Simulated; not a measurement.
# H4BrN: one candidate structure, part 2 of 2

Aim: relax H4BrN from this start, structure reported for this formula (P4/nmm, No. 129), and see where it ends.

DFT PBEsol, scalar-relativistic, plane waves, PAW.

**4. A further run, with the input changed**

Input file input.yaml:

```yaml
crystal:
  lattice:
    - [5.826, 0.0, 0.0]
    - [0.0, 5.826, 0.0]
    - [0.0, 0.0, 4.136]
  atoms:
    - { symbol: H, position: [0.0, 0.147, 0.147] }
    - { symbol: H, position: [0.353, 0.5, 0.147] }
    - { symbol: H, position: [0.0, 0.853, 0.147] }
    - { symbol: H, position: [0.647, 0.5, 0.147] }
    - { symbol: H, position: [0.5, 0.353, 0.853] }
    - { symbol: H, position: [0.853, 0.0, 0.853] }
    - { symbol: H, position: [0.5, 0.647, 0.853] }
    - { symbol: H, position: [0.147, 0.0, 0.853] }
    - { symbol: Br, position: [0.0, 0.5, 0.47] }
    - { symbol: Br, position: [0.5, 0.0, 0.53] }
    - { symbol: "N", position: [0.0, 0.0, 0.0] }
    - { symbol: "N", position: [0.5, 0.5, 0.0] }
basis:
  ecutwfc: "80 eV"
kpoints:
  mp_grid: { grid: [4, 4, 6] }
hamiltonian:
  xc: pbesol
scf:
  occupations: { method: gaussian, width: 0.02 }
  max_iter: 80
output:
  forces: true
  eigenvalues: true
  stress: true
relax:
  adjacent_minimum: "off"
  f_tol: 0.01
  max_steps: 80
  cell: { stress_tol: 0.05 }
```

The run is started by

```console
> dft run input.yaml --threads 1 --pin off --max-ram 2560MiB --backend cpu --events-out ev --progress --plain --runs-dir out
```

Log:

```text
Warning: basis.ecutwfc = 80 eV is below the records' recommended 420 eV, and the density's cutoff is lower with it unless basis.ecutrho_ratio is high enough to keep the records' density cutoff: compare with a run at a higher cutoff
Warning: RAYON_NUM_THREADS=1 ignored (pool sized by the plan → 1); use --threads N
The last accepted step is kept in <dir> (removed where the run ends without a failure and the disk answers)
[... 8 set-up lines as earlier in the session ...]
Crystal: 12 atoms, lattice volume = 140.385 Å³
Basis set: ecut = 80 eV, 235 PW (Γ), exchange–correlation on 36×36×30 points (8 copies of the dense FFT grid, shifted against one another)
Bands: 28, of which v1, the nominal top of the filled ones, is band 16 counted from 1 (15 counted from 0)
[... 2 set-up lines as earlier in the session ...]
k-points: 24 of 96
[... 12 set-up lines as earlier in the session ...]
SCF iter   1: F=—  HF=-6285.139053 eV  |F-HF|=—  |Δ(HF+E_count)|=         —  Δρ=1.80e-1  dr2=3.62e1  ethr=1.77e-3  ⟨swp⟩=6.4  Hψ=3231  notcnv=0  defer=18
preconditioner: auto → Resta (q_TF=auto, 2.132 Å⁻¹)  ε∞=2.9  [insulator: Δε(μ)=3.716 eV  Ē_g=12.137 eV  σ=0.020 eV  W_gap=1.00  n_scr=18 (ndim 8)  ℏωp=16.6 eV  f_vac=0.042  D(μ)=0.00/eV (n_scr^D=0)  ε∞_Penn≈2.9]
SCF iter   2: F=—  HF=-6270.542293 eV  |F-HF|=—  |Δ(HF+E_count)|=    1.46e1  Δρ=8.39e-2  dr2=6.64e0  ethr=1.77e-3  ⟨swp⟩=3.0  Hψ=1817  notcnv=0  defer=133
SCF iter   3: F=—  HF=-6267.096029 eV  |F-HF|=—  |Δ(HF+E_count)|=    3.45e0  Δρ=9.07e-3  dr2=5.06e-2  ethr=1.77e-3  ⟨swp⟩=3.0  Hψ=1508  notcnv=0  defer=133
SCF iter   4: F=—  HF=-6267.077414 eV  |F-HF|=—  |Δ(HF+E_count)|=   1.86e-2  Δρ=1.24e-3  dr2=2.89e-3  ethr=1.58e-4  ⟨swp⟩=2.4  Hψ=1107  notcnv=0  defer=133
SCF iter   5: F=—  HF=-6267.076498 eV  |F-HF|=—  |Δ(HF+E_count)|=   9.16e-4  Δρ=2.88e-4  dr2=1.76e-4  ethr=9.03e-6  ⟨swp⟩=2.8  Hψ=989  notcnv=0  defer=133
SCF iter   6: F=—  HF=-6267.076454 eV  |F-HF|=—  |Δ(HF+E_count)|=   4.37e-5  Δρ=4.07e-5  dr2=2.72e-6  ethr=5.51e-7  ⟨swp⟩=2.4  Hψ=911  notcnv=0  defer=133
SCF iter   7: F=—  HF=-6266.924792 eV  |F-HF|=—  |Δ(HF+E_count)|=   1.52e-1  Δρ=1.62e-4  dr2=5.60e-5  ethr=8.51e-9  ⟨swp⟩=3.0  Hψ=1350  notcnv=0  defer=133
SCF iter   8: F=—  HF=-6266.924788 eV  |F-HF|=—  |Δ(HF+E_count)|=   3.86e-6  Δρ=1.48e-4  dr2=4.67e-5  ethr=8.51e-9  ⟨swp⟩=1.0  Hψ=539  notcnv=0  defer=133
SCF iter   9: F=—  HF=-6266.924771 eV  |F-HF|=—  |Δ(HF+E_count)|=   1.74e-5  Δρ=8.64e-6  dr2=1.53e-7  ethr=8.51e-9  ⟨swp⟩=3.0  Hψ=1076  notcnv=0  defer=133
SCF iter  10: F=—  HF=-6266.924771 eV  |F-HF|=—  |Δ(HF+E_count)|=   7.22e-8  Δρ=1.20e-5  dr2=3.08e-7  ethr=3.13e-10  ⟨swp⟩=10.7  Hψ=3525  notcnv=0
SCF iter  11: F=-6266.924771 eV  HF=-6266.924771 eV  |F-HF|=2.39e-9  |Δ(HF+E_count)|=   1.17e-7  Δρ=1.31e-6  dr2=3.67e-9  ethr=3.13e-10  ⟨swp⟩=3.0  Hψ=2253  notcnv=0
SCF 1 converged in 11 iterations: F = -6266.924771 eV  dr2 = 3.67e-9
relax step   1: F+E_penalty+E_count = -6266.92477059 eV  Δ(F+E_penalty+E_count) = +0.000e0 eV  max|allowed force component| = 7.082e0 eV/Å  Δτ_max = 0.0000 Å  P = +24.377 GPa  Ω = 140.385 Å³  (11 SCF iters, dr2 threshold 1.00e-7 eV, accepted)
[... from here on, the SCF cycles and remarks between the steps are left out, and one step in 2 is shown ...]
relax step   2: F+E_penalty+E_count = -6277.41507170 eV  Δ(F+E_penalty+E_count) = -1.049e1 eV  max|allowed force component| = 1.228e0 eV/Å  Δτ_max = 0.1953 Å  P = +17.448 GPa  Ω = 129.246 Å³  energy of the carried Pulay correction = +7.945e0 eV  (7 SCF iters, dr2 threshold 1.20e-6 eV, accepted)
relax step   4: F+E_penalty+E_count = -6254.85787697 eV  Δ(F+E_penalty+E_count) = +1.171e1 eV  max|allowed force component| = 3.565e-1 eV/Å  Δτ_max = 0.1631 Å  P = +6.218 GPa  Ω = 169.369 Å³  energy of the carried Pulay correction = -1.800e1 eV  (7 SCF iters, dr2 threshold 1.20e-6 eV, accepted)
relax step   6: F+E_penalty+E_count = -6240.41185339 eV  Δ(F+E_penalty+E_count) = +3.788e0 eV  max|allowed force component| = 1.828e-1 eV/Å  Δτ_max = 0.0621 Å  P = -0.295 GPa  Ω = 198.480 Å³  energy of the carried Pulay correction = -3.302e1 eV  (6 SCF iters, dr2 threshold 1.20e-6 eV, accepted)
relax step   8: F+E_penalty+E_count = -6240.34396753 eV  Δ(F+E_penalty+E_count) = -2.619e-1 eV  max|allowed force component| = 8.796e-2 eV/Å  Δτ_max = 0.0278 Å  P = -0.346 GPa  Ω = 198.667 Å³  energy of the carried Pulay correction = -3.311e1 eV  (6 SCF iters, dr2 threshold 1.20e-6 eV, accepted)
relax step  10: F+E_penalty+E_count = -6240.66467029 eV  Δ(F+E_penalty+E_count) = -5.366e-1 eV  max|allowed force component| = 8.986e-3 eV/Å  Δτ_max = 0.0382 Å  P = +0.014 GPa  Ω = 198.002 Å³  energy of the carried Pulay correction = -3.279e1 eV  (6 SCF iters, dr2 threshold 5.07e-7 eV, accepted)
relax step  12: F+E_penalty+E_count = -6280.13713835 eV  Δ(F+E_penalty+E_count) = -1.104e1 eV  max|allowed force component| = 9.523e-1 eV/Å  Δτ_max = 0.0704 Å  P = -9.009 GPa  Ω = 176.036 Å³  energy of the carried Pulay correction = +8.470e0 eV  (6 SCF iters, dr2 threshold 1.20e-6 eV, accepted)
relax step  14: F+E_penalty+E_count = -6299.78257655 eV  Δ(F+E_penalty+E_count) = -9.249e0 eV  max|allowed force component| = 4.275e-1 eV/Å  Δτ_max = 0.1234 Å  P = +0.339 GPa  Ω = 135.932 Å³  energy of the carried Pulay correction = +2.685e1 eV  (6 SCF iters, dr2 threshold 1.20e-6 eV, accepted)
relax step  16: F+E_penalty+E_count = -6305.51211769 eV  Δ(F+E_penalty+E_count) = -2.559e0 eV  max|allowed force component| = 2.290e-2 eV/Å  Δτ_max = 0.1754 Å  P = -0.088 GPa  Ω = 125.463 Å³  energy of the carried Pulay correction = +3.242e1 eV  (5 SCF iters, dr2 threshold 1.20e-6 eV, accepted)
relax step  18: F+E_penalty+E_count = -6305.58820052 eV  Δ(F+E_penalty+E_count) = +1.172e-1 eV  max|allowed force component| = 1.683e-2 eV/Å  Δτ_max = 0.0012 Å  P = -0.028 GPa  Ω = 125.357 Å³  energy of the carried Pulay correction = +3.250e1 eV  (5 SCF iters, dr2 threshold 2.93e-8 eV, accepted)
relax step  20: F+E_penalty+E_count = -6305.67408664 eV  Δ(F+E_penalty+E_count) = -9.045e-2 eV  max|allowed force component| = 5.067e-3 eV/Å  Δτ_max = 0.0010 Å  P = +0.010 GPa  Ω = 125.207 Å³  energy of the carried Pulay correction = +3.258e1 eV  (5 SCF iters, dr2 threshold 1.98e-8 eV, accepted)
relax step  22: F+E_penalty+E_count = -6259.59843958 eV  Δ(F+E_penalty+E_count) = +9.855e0 eV  max|allowed force component| = 8.830e-2 eV/Å  Δτ_max = 0.1458 Å  P = +6.095 GPa  Ω = 144.616 Å³  energy of the carried Pulay correction = -1.337e1 eV  (7 SCF iters, dr2 threshold 1.20e-6 eV, accepted)
relax step  24: F+E_penalty+E_count = -6248.44313601 eV  Δ(F+E_penalty+E_count) = -2.364e-1 eV  max|allowed force component| = 3.952e-2 eV/Å  Δτ_max = 0.0319 Å  P = +0.047 GPa  Ω = 163.862 Å³  energy of the carried Pulay correction = -2.490e1 eV  (7 SCF iters, dr2 threshold 1.20e-6 eV, accepted)
relax step  26: F+E_penalty+E_count = -6248.34983302 eV  Δ(F+E_penalty+E_count) = -5.013e-3 eV  max|allowed force component| = 5.303e-3 eV/Å  Δτ_max = 0.0006 Å  P = -0.004 GPa  Ω = 164.027 Å³  energy of the carried Pulay correction = -2.499e1 eV  (6 SCF iters, dr2 threshold 1.11e-8 eV, accepted)
relax step  28: F+E_penalty+E_count = -6280.94529506 eV  Δ(F+E_penalty+E_count) = -1.121e1 eV  max|allowed force component| = 5.217e-1 eV/Å  Δτ_max = 0.0521 Å  P = -7.842 GPa  Ω = 144.600 Å³  energy of the carried Pulay correction = +9.311e0 eV  (6 SCF iters, dr2 threshold 1.20e-6 eV, accepted)
relax step  30: F+E_penalty+E_count = -6296.00648692 eV  Δ(F+E_penalty+E_count) = -4.212e0 eV  max|allowed force component| = 5.021e-1 eV/Å  Δτ_max = 0.0443 Å  P = +0.727 GPa  Ω = 118.519 Å³  energy of the carried Pulay correction = +2.385e1 eV  (6 SCF iters, dr2 threshold 1.20e-6 eV, rejected (line search))
relax step  32: F+E_penalty+E_count = -6295.30242150 eV  Δ(F+E_penalty+E_count) = -2.103e0 eV  max|allowed force component| = 6.330e-2 eV/Å  Δτ_max = 0.0584 Å  P = +0.194 GPa  Ω = 119.855 Å³  energy of the carried Pulay correction = +2.306e1 eV  (6 SCF iters, dr2 threshold 1.20e-6 eV, accepted)
relax step  34: F+E_penalty+E_count = -6295.42467486 eV  Δ(F+E_penalty+E_count) = +3.311e-2 eV  max|allowed force component| = 3.851e-2 eV/Å  Δτ_max = 0.0079 Å  P = +0.046 GPa  Ω = 119.654 Å³  energy of the carried Pulay correction = +2.318e1 eV  (8 SCF iters, dr2 threshold 2.06e-8 eV, accepted)
relax step  36: F+E_penalty+E_count = -6270.73984633 eV  Δ(F+E_penalty+E_count) = +2.475e1 eV  max|allowed force component| = 3.101e0 eV/Å  Δτ_max = 0.0000 Å  P = +16.914 GPa  Ω = 119.545 Å³  stress off target by 1.77e1 GPa  SCF on the basis re-selected at this cell (its energy is not comparable with the rows above)  (10 SCF iters)
relax step  38: F+E_penalty+E_count = -6255.40431683 eV  Δ(F+E_penalty+E_count) = +4.324e0 eV  max|allowed force component| = 2.525e-1 eV/Å  Δτ_max = 0.0766 Å  P = -0.331 GPa  Ω = 145.287 Å³  energy of the carried Pulay correction = -1.720e1 eV  (6 SCF iters, dr2 threshold 1.20e-6 eV, accepted)
relax step  40: F+E_penalty+E_count = -6256.45429974 eV  Δ(F+E_penalty+E_count) = -3.053e-1 eV  max|allowed force component| = 3.366e-2 eV/Å  Δτ_max = 0.0138 Å  P = -0.188 GPa  Ω = 143.583 Å³  energy of the carried Pulay correction = -1.619e1 eV  (6 SCF iters, dr2 threshold 1.20e-6 eV, accepted)
relax step  42: F+E_penalty+E_count = -6256.66622566 eV  Δ(F+E_penalty+E_count) = +6.648e-2 eV  max|allowed force component| = 5.604e-3 eV/Å  Δτ_max = 0.0004 Å  P = -0.007 GPa  Ω = 143.218 Å³  energy of the carried Pulay correction = -1.598e1 eV  (6 SCF iters, dr2 threshold 4.23e-8 eV, accepted)
relax step  44: F+E_penalty+E_count = -6281.30127298 eV  Δ(F+E_penalty+E_count) = -1.044e1 eV  max|allowed force component| = 3.152e-1 eV/Å  Δτ_max = 0.0439 Å  P = -3.238 GPa  Ω = 126.475 Å³  energy of the carried Pulay correction = +9.374e0 eV  (7 SCF iters, dr2 threshold 1.20e-6 eV, accepted)
relax step  46: F+E_penalty+E_count = -6285.94327655 eV  Δ(F+E_penalty+E_count) = -4.642e0 eV  max|allowed force component| = 8.654e-2 eV/Å  Δτ_max = 0.0229 Å  P = -0.921 GPa  Ω = 119.118 Å³  energy of the carried Pulay correction = +1.389e1 eV  (11 SCF iters, accepted)
relax step  48: F+E_penalty+E_count = -6287.52407916 eV  Δ(F+E_penalty+E_count) = +9.592e-2 eV  max|allowed force component| = 1.408e-2 eV/Å  Δτ_max = 0.0126 Å  P = +0.032 GPa  Ω = 116.656 Å³  energy of the carried Pulay correction = +1.546e1 eV  (7 SCF iters, dr2 threshold 2.78e-7 eV, accepted)
relax step  50: F+E_penalty+E_count = -6270.96460712 eV  Δ(F+E_penalty+E_count) = +1.655e1 eV  max|allowed force component| = 2.025e0 eV/Å  Δτ_max = 0.0000 Å  P = +11.072 GPa  Ω = 116.673 Å³  stress off target by 1.16e1 GPa  SCF on the basis re-selected at this cell (its energy is not comparable with the rows above)  (10 SCF iters)
relax step  52: F+E_penalty+E_count = -6261.84457011 eV  Δ(F+E_penalty+E_count) = -1.405e0 eV  max|allowed force component| = 2.176e-2 eV/Å  Δτ_max = 0.0434 Å  P = -0.098 GPa  Ω = 131.096 Å³  energy of the carried Pulay correction = -9.943e0 eV  (6 SCF iters, dr2 threshold 1.20e-6 eV, accepted)
relax step  54: F+E_penalty+E_count = -6261.96141728 eV  Δ(F+E_penalty+E_count) = -1.540e-1 eV  max|allowed force component| = 1.916e-2 eV/Å  Δτ_max = 0.0052 Å  P = +0.020 GPa  Ω = 130.905 Å³  energy of the carried Pulay correction = -9.827e0 eV  (8 SCF iters, dr2 threshold 8.16e-8 eV, accepted)
relax step  56: F+E_penalty+E_count = -6271.60419804 eV  Δ(F+E_penalty+E_count) = -9.641e0 eV  max|allowed force component| = 1.067e0 eV/Å  Δτ_max = 0.0000 Å  P = -8.831 GPa  Ω = 130.902 Å³  stress off target by 9.27e0 GPa  SCF on the basis re-selected at this cell (its energy is not comparable with the rows above)  (11 SCF iters)
relax step  58: F+E_penalty+E_count = -6283.52122219 eV  Δ(F+E_penalty+E_count) = -1.224e0 eV  max|allowed force component| = 4.045e-1 eV/Å  Δτ_max = 0.0610 Å  P = -0.124 GPa  Ω = 112.749 Å³  energy of the carried Pulay correction = +1.136e1 eV  (5 SCF iters, dr2 threshold 1.20e-6 eV, accepted)
relax step  60: F+E_penalty+E_count = -6282.86521926 eV  Δ(F+E_penalty+E_count) = +6.560e-1 eV  max|allowed force component| = 7.416e-2 eV/Å  Δτ_max = 0.0280 Å  P = -0.034 GPa  Ω = 113.775 Å³  energy of the carried Pulay correction = +1.067e1 eV  (10 SCF iters, accepted)
relax step  62: F+E_penalty+E_count = -6282.78944052 eV  Δ(F+E_penalty+E_count) = -3.470e-2 eV  max|allowed force component| = 1.259e-3 eV/Å  Δτ_max = 0.0009 Å  P = -0.001 GPa  Ω = 113.890 Å³  energy of the carried Pulay correction = +1.059e1 eV  (5 SCF iters, dr2 threshold 1.04e-8 eV, accepted)
relax step  64: F+E_penalty+E_count = -6262.13900791 eV  Δ(F+E_penalty+E_count) = +9.134e0 eV  max|allowed force component| = 1.885e-1 eV/Å  Δτ_max = 0.0497 Å  P = -0.856 GPa  Ω = 127.711 Å³  energy of the carried Pulay correction = -9.594e0 eV  (6 SCF iters, dr2 threshold 1.20e-6 eV, accepted)
relax step  66: F+E_penalty+E_count = -6263.34239072 eV  Δ(F+E_penalty+E_count) = +1.309e-1 eV  max|allowed force component| = 1.811e-2 eV/Å  Δτ_max = 0.0133 Å  P = -0.003 GPa  Ω = 125.914 Å³  energy of the carried Pulay correction = -8.409e0 eV  (6 SCF iters, dr2 threshold 2.59e-7 eV, accepted)
relax step  68: F+E_penalty+E_count = -6271.70196194 eV  Δ(F+E_penalty+E_count) = -8.348e0 eV  max|allowed force component| = 8.396e-1 eV/Å  Δτ_max = 0.0000 Å  P = -8.715 GPa  Ω = 125.897 Å³  stress off target by 8.76e0 GPa  SCF on the basis re-selected at this cell (its energy is not comparable with the rows above)  (10 SCF iters)
relax step  70: F+E_penalty+E_count = -6281.95427016 eV  Δ(F+E_penalty+E_count) = -9.416e-1 eV  max|allowed force component| = 3.875e-2 eV/Å  Δτ_max = 0.0120 Å  P = +0.131 GPa  Ω = 110.650 Å³  energy of the carried Pulay correction = +9.761e0 eV  (5 SCF iters, dr2 threshold 1.20e-6 eV, accepted)
relax step  72: F+E_penalty+E_count = -6281.85206225 eV  Δ(F+E_penalty+E_count) = +5.780e-2 eV  max|allowed force component| = 1.493e-3 eV/Å  Δτ_max = 0.0020 Å  P = -0.002 GPa  Ω = 110.800 Å³  energy of the carried Pulay correction = +9.659e0 eV  (5 SCF iters, dr2 threshold 3.21e-8 eV, accepted)
relax step  74: F+E_penalty+E_count = -6263.26690098 eV  Δ(F+E_penalty+E_count) = +8.080e0 eV  max|allowed force component| = 1.138e-1 eV/Å  Δτ_max = 0.0255 Å  P = -0.785 GPa  Ω = 122.747 Å³  energy of the carried Pulay correction = -8.497e0 eV  (6 SCF iters, dr2 threshold 1.20e-6 eV, accepted)
relax step  76: F+E_penalty+E_count = -6264.14532064 eV  Δ(F+E_penalty+E_count) = +4.984e-1 eV  max|allowed force component| = 6.292e-2 eV/Å  Δτ_max = 0.0137 Å  P = +0.083 GPa  Ω = 121.455 Å³  energy of the carried Pulay correction = -7.623e0 eV  (5 SCF iters, dr2 threshold 8.70e-7 eV, accepted)
relax step  78: F+E_penalty+E_count = -6264.16749359 eV  Δ(F+E_penalty+E_count) = +4.092e-2 eV  max|allowed force component| = 6.349e-4 eV/Å  Δτ_max = 0.0006 Å  P = -0.001 GPa  Ω = 121.424 Å³  energy of the carried Pulay correction = -7.602e0 eV  (7 SCF iters, dr2 threshold 9.76e-9 eV, accepted)
relax step  80: F+E_penalty+E_count = -6274.96020165 eV  Δ(F+E_penalty+E_count) = -3.556e0 eV  max|allowed force component| = 3.162e-1 eV/Å  Δτ_max = 0.0640 Å  P = -1.001 GPa  Ω = 116.093 Å³  energy of the carried Pulay correction = +3.335e0 eV  (10 SCF iters, accepted)
Step failed. What follows is not a result of the run: it is the report of the last solve that finished, which converged after 10 SCF iterations.
Free energy (F): -6274.960202 eV
Harris-Foulkes:  -6274.960202 eV  (|F-HF|=4.55e-12)
Internal energy: -6274.960202 eV  (E = F + TS)
E sigma→0 (E₀):  -6274.960202 eV
Fermi energy:    4.170719 eV
--- Per-component energies (eV) ---
  E_band       = -136.697167
  E_kinetic    = 545.109959
  E_local      = -844.367782  (includes V_loc(G=0)·N_el)
  E_nonlocal   = 227.548682
  E_hartree    = 208.565384
  E_xc         = -697.843339
  E_vxc        = -435.401825  (∫ρ·V_xc dr)
  E_paw        = -4639.507240  (= ΣΔE_a)
  E_vpaw       = -46.189373  (= ΣTr[D̂ρ^β])
  E_aug_tail   = -0.527592  (compensation charges beyond the density's cutoff)
  E_ewald      = -1074.179013
  E_core_change = 0.240738  (= ΣΔE_core)
  E_smearing   = -0.000000  (= −TS)
  E_closure    = 0.000000  (closes the sum)
  Σ components = -6274.960202   (vs F -6274.960202, Δ=0.00e0)
--- Forces (eV/Å), atoms counted from 1 ---
  atom   1  H      0.00000000    -0.31616388    -0.01360989
  atom   2  H      0.31616388    -0.00000000    -0.01360989
  atom   3  H     -0.00000000     0.31616388    -0.01360989
  atom   4  H     -0.31616388     0.00000000    -0.01360989
  atom   5  H     -0.00000000     0.31616388     0.01360989
  atom   6  H      0.31616388    -0.00000000     0.01360989
  atom   7  H      0.00000000    -0.31616388     0.01360989
  atom   8  H     -0.31616388     0.00000000     0.01360989
  atom   9  Br     0.00000000     0.00000000    -0.01119513
  atom  10  Br     0.00000000     0.00000000     0.01119513
  atom  11  N      0.00000000     0.00000000     0.00000000
  atom  12  N      0.00000000     0.00000000     0.00000000
  max |Σ_I F_I| component: 9.33e-17 eV/Å
--- Stress (GPa, compression-positive) ---
     -111.191050       0.000000       0.000000
        0.000000    -111.191050       0.000000
        0.000000       0.000000    -103.850721
  P = ⅓ Tr σ = -108.7443 GPa (-1087.443 kbar)
--- Band table (eV; the first three rows and the last of 24) ---
[... 4 lines left out ...]
End of that report.
this run last wrote the structure of step 80 to <dir>
Error: variable-cell relaxation did not converge after 80 `relax_step` rows, as none of its last 11 fresh-basis SCF(s) at a relaxed cell met both thresholds with a finite energy. The last misses `relax.f_tol` and `relax.cell.stress_tol`: largest allowed force component 6.70e-1 eV/Å (`relax.f_tol` 1.00e-2 eV/Å), stress off the target on the free part of the cell 8.43e0 GPa (`relax.cell.stress_tol` 5.00e-2 GPa), F+E_penalty+E_count -6271.40404794 eV. The closest is row 79, whose structure comes with this error. Larger ratio of force or stress to its threshold at each such SCF whose figures are numbers: 293.329, 480.753, 274.912, 353.242, 228.892, 232.440, 185.472, 207.562, 175.231, 217.873, 168.596. The dense FFT grid had 18×18×15 points at the cell where the steps before the first such SCF started and, at each such SCF in turn, 20×20×15, 18×18×12, 18×18×15, 18×18×12, 18×18×12, 18×18×12, 18×18×12, 16×16×12, 18×18×12, 16×16×12, 18×18×12, so 8 of them had another grid than the one listed just before. After the last such SCF `relax.max_steps` ran out. If the threshold ratios fall while the rows' cell is stable, continue in a new run from this error's structure with a larger `relax.max_steps`. Ratios that fall only as the cell collapses won't converge, and for ratios that don't fall see `relax.cell`. Where this run's directory can be resumed (`checkpoint.write`), a resume goes on for up to `relax.max_steps` more
  cell:  # Å, volume = 121.4245 Å³
    - [5.523000135311578, -2.2787283769900544e-33, 0.0]
    - [-2.2787283769900544e-33, 5.523000135311578, 0.0]
    - [0.0, 0.0, 3.9806690896481007]
  atoms:
    - { symbol: H, position: [5.641070778144594e-19, 0.17556539257739967, 0.18031561576276492] }
    - { symbol: H, position: [0.3244346074226003, 0.49999999999999994, 0.18031561576276495] }
    - { symbol: H, position: [5.641070778144344e-19, 0.8244346074226, 0.18031561576276492] }
    - { symbol: H, position: [0.6755653925773997, 0.49999999999999994, 0.18031561576276492] }
    - { symbol: H, position: [0.49999999999999994, 0.3244346074226003, 0.8196843842372344] }
    - { symbol: H, position: [0.8244346074226, -6.753776835413837e-19, 0.8196843842372344] }
    - { symbol: H, position: [0.49999999999999994, 0.6755653925773997, 0.8196843842372344] }
    - { symbol: H, position: [0.17556539257739967, -6.753776835413508e-19, 0.8196843842372344] }
    - { symbol: Br, position: [5.64107077814401e-19, 0.49999999999999994, 0.5320978673078653] }
    - { symbol: Br, position: [0.49999999999999994, -6.753776835413632e-19, 0.4679021326921343] }
    - { symbol: N, position: [5.641070778143954e-19, -6.753776835413638e-19, 1.1424841558066316e-18] }
    - { symbol: N, position: [0.49999999999999994, 0.49999999999999994, 1.1424841558066663e-18] }
```

It took 63 s on 1 thread of Arm Neoverse V2, shared host; peak memory 0.26 GiB.

**5. Reading the log**

The relaxation ended unconverged: on a basis chosen afresh at the relaxed cell, the thresholds were not met. Its message: «variable-cell relaxation did not converge after 80 `relax_step` rows, as none of its last 11 fresh-basis SCF(s) at a relaxed cell met both thresholds with a finite energy. The last misses `relax.f_tol` and `relax.cell.stress_tol`: largest allowed force component 6.70e-1 eV/Å (`relax.f_tol` 1.00e-2 eV/Å) ...»

Look at the input: basis.ecutwfc is 80 eV. The cutoff lies far under what these potentials need. The potentials' recommended cutoff is 420 eV.

The cure: set basis.ecutwfc to 420.

**6. Ranking**

What follows sums up all 2 parts.

Formation energies count from the elements, computed with the same settings in runs not shown here.

Rows marked E are candidates relaxed earlier by the same steps.

```
candidate                                                  start  space group at the end  atoms  volume (Å³/atom)  energy above the lowest (meV/atom)  gap on the mesh (eV)  formation energy (eV/atom)
        A  structure reported for this formula (P4/nmm, No. 129)                  P4/nmm     12             11.14                                 0.0                  4.39                      -0.614
       E1   structure reported for this formula (P-43m, No. 215)                   P-43m      6             10.41                                 4.3                  4.17                      -0.610
```

**Reading.** The lowest is A, in P4/nmm; E1 follows 4 meV/atom higher. The ranking holds among these candidates alone. With -0.61 eV/atom the lowest lies under the elements, which doesn't yet make it stable against other compounds of them.

The gaps are Kohn-Sham values of a semilocal functional, not quasiparticle or optical gaps. Such gaps usually fall short of the measured ones.
